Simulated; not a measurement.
# BeGa3: what changed settings do, part 2 of 2

The task: vary one input for BeGa3 at random, run each variation, and where one fails, undo its changes one group at a time.

DFT PBE, scalar-relativistic, plane waves, PAW for the reference; the trials change it, as their inputs show.

These settings were drawn at random to show what each does; none of the numbers is a converged property of the crystal.

The input of step 2, to which the differences refer:

```yaml
crystal:
  lattice:
    - [-2.04362, 2.04362, 3.790685]
    - [2.04362, -2.04362, 3.790685]
    - [2.04362, 2.04362, -3.790685]
  atoms:
    - { symbol: Be, position: [0.0, 0.0, 0.0] }
    - { symbol: Ga, position: [0.75, 0.25, 0.5] }
    - { symbol: Ga, position: [0.25, 0.75, 0.5] }
    - { symbol: Ga, position: [0.5, 0.5, 0.0] }
basis:
  ecutwfc: 420
kpoints:
  mp_grid: { grid: [6, 6, 6] }
hamiltonian:
  xc: pbe
scf:
  occupations: { method: gaussian, width: 0.1 }
output:
  forces: true
  stress: true
  eigenvalues: true
```

## 6. Trial 4

File input.yaml:

```yaml
crystal:
  lattice:
    - [-2.04362, 2.04362, 3.790685]
    - [2.04362, -2.04362, 3.790685]
    - [2.04362, 2.04362, -3.790685]
  atoms:
    - { symbol: Be, position: [0.832, 0.052, 0.792] }
    - { symbol: Ga, position: [1.582, 0.302, 1.292] }
    - { symbol: Ga, position: [1.082, 0.802, 1.292] }
    - { symbol: Ga, position: [1.332, 0.552, 0.792] }
basis:
  ecutwfc: 420
kpoints:
  mp_grid: { grid: [4, 4, 4], shift: [0.25, 0.25, 0.25] }
hamiltonian:
  xc: pbe
  hubbard: { sites: [{ species: Ga, l: d, u: 3.6, j: 0.43 }] }
scf:
  occupations: { method: gaussian, width: 0.1 }
  max_iter: 74
output:
  forces: true
  stress: true
  eigenvalues: true
relax:
  adjacent_minimum: "off"
  f_tol: 0.02
elastic: {}
```

Started as:

```console
$ dft run input.yaml --threads 1 --pin off --max-ram 1331MiB --backend cpu --events-out ev --progress --plain --runs-dir out
```

Output:

```text
Error: YAML parse error: relax, elastic: an input makes one kind of run: give each of these sections an input of its own (the manual's quickstart, § A run on a saved structure, says how one follows another)
```

Wall time 0.03 s (1 thread, shared host); peak memory 0.05 GiB.

The program refuses the input.

## 7. Trial 4, with the task set back

input.yaml, as its differences from that of step 6:

```diff
@@ -24,5 +24 @@
   eigenvalues: true
-relax:
-  adjacent_minimum: "off"
-  f_tol: 0.02
-elastic: {}
```

Started as:

```console
$ dft run input.yaml --threads 1 --pin off --max-ram 1331MiB --backend cpu --events-out ev --progress --plain --runs-dir out
```

Output, cut to the lines that bear on the results:

```text
Warning: RAYON_NUM_THREADS=1 ignored (pool sized by the plan → 1); use --threads N
Be: projections on atomic orbitals take those of the free atom [He] 2s2, of charge +0.00 (hamiltonian.pseudopotentials.projection_atoms); the dataset's partial waves leave at most 1.1e-9 of an orbital's norm unspanned inside its sphere
Ga: projections on atomic orbitals take those of the free atom [Ar] 3d10 4s2 4p1, of charge +0.00 (hamiltonian.pseudopotentials.projection_atoms); the dataset's partial waves leave at most 1.1e-6 of an orbital's norm unspanned inside its sphere
[...]
Pseudopotentials: kind: paw
Pseudopotential: Be, paw, valence charge 2, recommended cutoff 420 eV (normal), Be.paw
Pseudopotential: Ga, paw, valence charge 13, recommended cutoff 420 eV (normal), Ga.paw
Functional definition: PBE
[...]
Crystal: 4 atoms, lattice volume = 63.325 Å³
[...]
Entropy (-TS):   -0.020985 eV (-5.246 meV/atom)
Fermi energy:    10.126355 eV
[...]
--- DFT+U+J on-site energies (Liechtenstein; fll double counting; per corrected site; eV) ---
  site 1 (l=d): U=3.6000  J=0.4300  Tr N=9.9908  E_int=153.118556  E_dc=153.104022  E_U=0.014533
  site 2 (l=d): U=3.6000  J=0.4300  Tr N=9.9908  E_int=153.118556  E_dc=153.104022  E_U=0.014533
  site 3 (l=d): U=3.6000  J=0.4300  Tr N=9.9908  E_int=153.117672  E_dc=153.103096  E_U=0.014576
--- Forces (eV/Å), atoms counted from 1 ---
  atom   1  Be    -0.00000000     0.00000000     0.00000000
  atom   2  Ga     0.00000000    -0.00000000     0.00000000
  atom   3  Ga     0.00000000    -0.00000000     0.00000000
  atom   4  Ga    -0.00000000     0.00000000    -0.00000000
[...]
--- Stress (GPa, compression-positive) ---
       -0.456684       0.000000       0.000000
        0.000000      -0.456684       0.000000
       -0.000000      -0.000000       1.168876
  P = ⅓ Tr σ = 0.0852 GPa (0.852 kbar)
--- Band table (eV; the first three rows and the last of 12) ---
[... band rows left out ...]
[...]
Occupation matrices written to <dir>
```

Run time: 4.8 s. Hardware: 1 thread of an x86-64 CPU, shared host; peak memory 0.34 GiB.

The run converges in 9 SCF iterations on 12 irreducible k-points: pressure 0.09 GPa, no gap on the mesh. It warns that the count of filled bands differs between k-points. Under a U the state reached may not be the lowest.

## 8. Trial 5

input.yaml, as its differences from that of step 2:

```diff
@@ -13,7 +13,10 @@
 kpoints:
-  mp_grid: { grid: [6, 6, 6] }
+  mp_grid: { grid: [1, 1, 1], shift: [0.25, 0.25, 0.25] }
+  band_path: { path: [VBM, CBM], npoints: 5 }
 hamiltonian:
   xc: pbe
+  hubbard: { sites: [{ species: Ga, l: d, u_eff: 2.4 }] }
 scf:
-  occupations: { method: gaussian, width: 0.1 }
+  occupations: { method: fermi_dirac, width: 0.28 }
+  n_extra_bands: 12
 output:
```

Started as:

```console
$ dft run input.yaml --threads 1 --pin off --max-ram 1331MiB --backend cpu --events-out ev --progress --plain --runs-dir out
```

Output, cut to the lines that bear on the results:

```text
Warning: RAYON_NUM_THREADS=1 ignored (pool sized by the plan → 1); use --threads N
Be: projections on atomic orbitals take those of the free atom [He] 2s2, of charge +0.00 (hamiltonian.pseudopotentials.projection_atoms); the dataset's partial waves leave at most 1.1e-9 of an orbital's norm unspanned inside its sphere
Ga: projections on atomic orbitals take those of the free atom [Ar] 3d10 4s2 4p1, of charge +0.00 (hamiltonian.pseudopotentials.projection_atoms); the dataset's partial waves leave at most 1.1e-6 of an orbital's norm unspanned inside its sphere
scf.n_extra_bands = 12 over 21 filled bands (N_el = 41.0): the run solves 33 bands
[...]
Pseudopotentials: kind: paw
Pseudopotential: Be, paw, valence charge 2, recommended cutoff 420 eV (normal), Be.paw
Pseudopotential: Ga, paw, valence charge 13, recommended cutoff 420 eV (normal), Ga.paw
Functional definition: PBE
[...]
Crystal: 4 atoms, lattice volume = 63.325 Å³
[...]
NSCF: frozen V_eff on 9 k-points
NSCF: frozen V_eff on 6 k-points
NSCF: frozen V_eff on 3 k-points
NSCF: frozen V_eff on 7 k-points
NSCF: frozen V_eff on 3 k-points
NSCF: frozen V_eff on 9 k-points
NSCF: frozen V_eff on 6 k-points
NSCF: frozen V_eff on 3 k-points
WARN: the band path's VBM lies 6.115 eV over its CBM: any gap on the run's own k-points comes from their sampling
NSCF: frozen V_eff on 6 k-points
SCF converged after 9 iterations
Free energy (F): -11444.760863 eV
[...]
E sigma→0 (E₀):  -11444.147387 eV
Entropy (-TS):   -1.226951 eV (-306.738 meV/atom)
Fermi energy:    8.822384 eV
[...]
--- Forces (eV/Å), atoms counted from 1 ---
  atom   1  Be    -0.00000000     0.00000000    -0.00000000
  atom   2  Ga     0.00000000     0.00000000     0.00000000
  atom   3  Ga    -0.00000000     0.00000000     0.00000000
  atom   4  Ga    -0.00000000     0.00000000     0.00000000
[...]
--- Stress (GPa, compression-positive) ---
       -2.787835      -0.000000       0.000000
       -0.000000      -2.787835       0.000000
        0.000000       0.000000      -9.622041
  P = ⅓ Tr σ = -5.0659 GPa (-50.659 kbar)
--- Band table (eV) ---
[...]
Occupation matrices written to <dir>
```

It took 39 s on 1 thread of an x86-64 CPU, shared host; peak memory 0.33 GiB.

The run converges in 9 SCF iterations on 1 irreducible k-points: pressure -5.07 GPa, no gap on the mesh. Under a U the state reached may not be the lowest.

## 9. Trial 6

input.yaml, as its differences from that of step 2:

```diff
@@ -11,9 +11,12 @@
 basis:
-  ecutwfc: 420
+  ecutrho_ratio: 2
 kpoints:
-  mp_grid: { grid: [6, 6, 6] }
+  mp_grid: { grid: [1, 4, 6] }
 hamiltonian:
-  xc: pbe
+  xc: r2scan
 scf:
-  occupations: { method: gaussian, width: 0.1 }
+  occupations: { method: fermi_dirac, width: "3000 K" }
+  n_extra_bands: 5
+  convergence: { dr2_threshold: "1e-4 eV" }
+  max_iter: 50
 output:
```

Started as:

```console
$ dft run input.yaml --threads 1 --pin off --max-ram 1331MiB --backend cpu --events-out ev --progress --plain --runs-dir out
```

Output, cut to the lines that bear on the results:

```text
Warning: basis.ecutrho_ratio = 2 (ecutrho = 1000 eV) is below the records' recommended 2000 eV
Warning: crystal.symmetry: narrowed to the stabiliser of the k-point mesh — unitary ops 16 → 2; excluded 14 operations that carry a point of the 1×4×6 mesh (shift [0, 0, 0]) off the mesh (the run samples exactly the mesh kpoints.mp_grid names, as under crystal.symmetry.detect: false, and [...]
Warning: scf.convergence.dr2_threshold = 1e-4 eV is looser than this run's default, which is 1e-7 eV or tighter. The error in the forces grows as the threshold's square root, so leave the key out unless less accurate forces are enough
Warning: output.stress: scf.convergence.dr2_threshold = 1e-4 eV is looser than the 4e-10 eV advised for a printed stress (1e-10 eV for each atom of the cell: 4). What an SCF threshold leaves in a stress goes as its square root, and in the free energy as the threshold itself, and one [...]
settings of this run that can trade accuracy for cost: basis.ecutrho_ratio < 4. Do not mix this run's numbers with those of runs without the same settings; the input reference describes each key
Warning: RAYON_NUM_THREADS=1 ignored (pool sized by the plan → 1); use --threads N
scf.n_extra_bands = 5 over 21 filled bands (N_el = 41.0): the run solves 26 bands
[...]
Pseudopotentials: kind: paw
[...]
Bands: 26, of which v1, the nominal top of the filled ones, is band 21 counted from 1 (20 counted from 0)
Symmetry: 2 space group operations
k-points: 14 of 24
[...]
SCF iter   1: F=—  HF=-11461.141497 eV  |F-HF|=—  |Δ(HF+E_count)|=         —  Δρ=1.32e-2  dr2=1.07e-1  dr2_τ=1.05e-2  ethr=1.77e-3  ⟨swp⟩=5.0  Hψ=1478  notcnv=0
[...]
SCF iter   6: F=-11461.155097 eV  HF=-11461.155094 eV  |F-HF|=2.55e-6  |Δ(HF+E_count)|=   1.80e-5  Δρ=7.66e-5  dr2=3.75e-6  dr2_τ=1.22e-8  ethr=3.83e-8  ⟨swp⟩=5.6  Hψ=1481  notcnv=0
[...]
SCF converged after 6 iterations
Free energy (F): -11461.155097 eV
[...]
E sigma→0 (E₀):  -11460.973582 eV
Entropy (-TS):   -0.363030 eV (-90.757 meV/atom)
Fermi energy:    9.669013 eV
[...]
--- Forces (eV/Å), atoms counted from 1 ---
  atom   1  Be     0.00000000     0.00000000     0.00000000
  atom   2  Ga     0.23713060     0.20524824    -0.00727343
  atom   3  Ga    -0.23713060    -0.20524824     0.00727343
  atom   4  Ga     0.00000000     0.00000000     0.00000000
[...]
--- Stress (GPa, compression-positive) ---
      -10.995490     -10.616879     -19.329237
      -10.616880      -7.281930      21.878987
      -19.329240      21.878990      19.243321
  P = ⅓ Tr σ = 0.3220 GPa (3.220 kbar)
--- Band table (eV; the first three rows and the last of 14) ---
[... band rows left out ...]
[...]
settings of this run that can trade accuracy for cost: basis.ecutrho_ratio < 4. Do not mix this run's numbers with those of runs without the same settings; the input reference describes each key
```

Run time: 12 s. Hardware: 1 thread of an x86-64 CPU, shared host; peak memory 0.45 GiB.

The run converges in 6 SCF iterations on 14 irreducible k-points: pressure 0.32 GPa, largest force 0.314 eV/Å, no gap on the mesh. It warns that the density cutoff lies under the recommended one; that the SCF threshold is loose for the forces; that the mesh lowers the symmetry; that the typed SCF threshold is loose for the stress.

## 10. Summary of the trials

The summary covers parts 1 to 2.

| trial | keys drawn | first outcome | set back | last run, energy against the reference (per atom) | its CPU time |
| --- | --- | --- | --- | --- | --- |
| 1 | the k-points, the spin settings, the functional | converged | none | n/a | 6.9 s |
| 2 | the occupations, the density cutoff | converged | none | 0.32 meV | 5.5 s |
| 3 | the k-points | converged | none | 802 meV | 1.5 s |
| 4 | the Hubbard term, the structure, the k-points, the task | refused | the task | n/a | 4.8 s |
| 5 | the Hubbard term, the band count, the k-points, the occupations, the task | converged | none | n/a | 38 s |
| 6 | the band count, the wavefunction cutoff, the SCF limits, the k-points, the occupations, the density cutoff, the functional | converged | none | n/a | 12 s |

Of the 6 drawn inputs in this table 5 converged at once. Energies (at zero smearing) are compared only where functional, U, dispersion, potentials, charge, fields and number of atoms are the reference's. These settings were drawn at random to show what each does; none of the numbers is a converged property of the crystal.
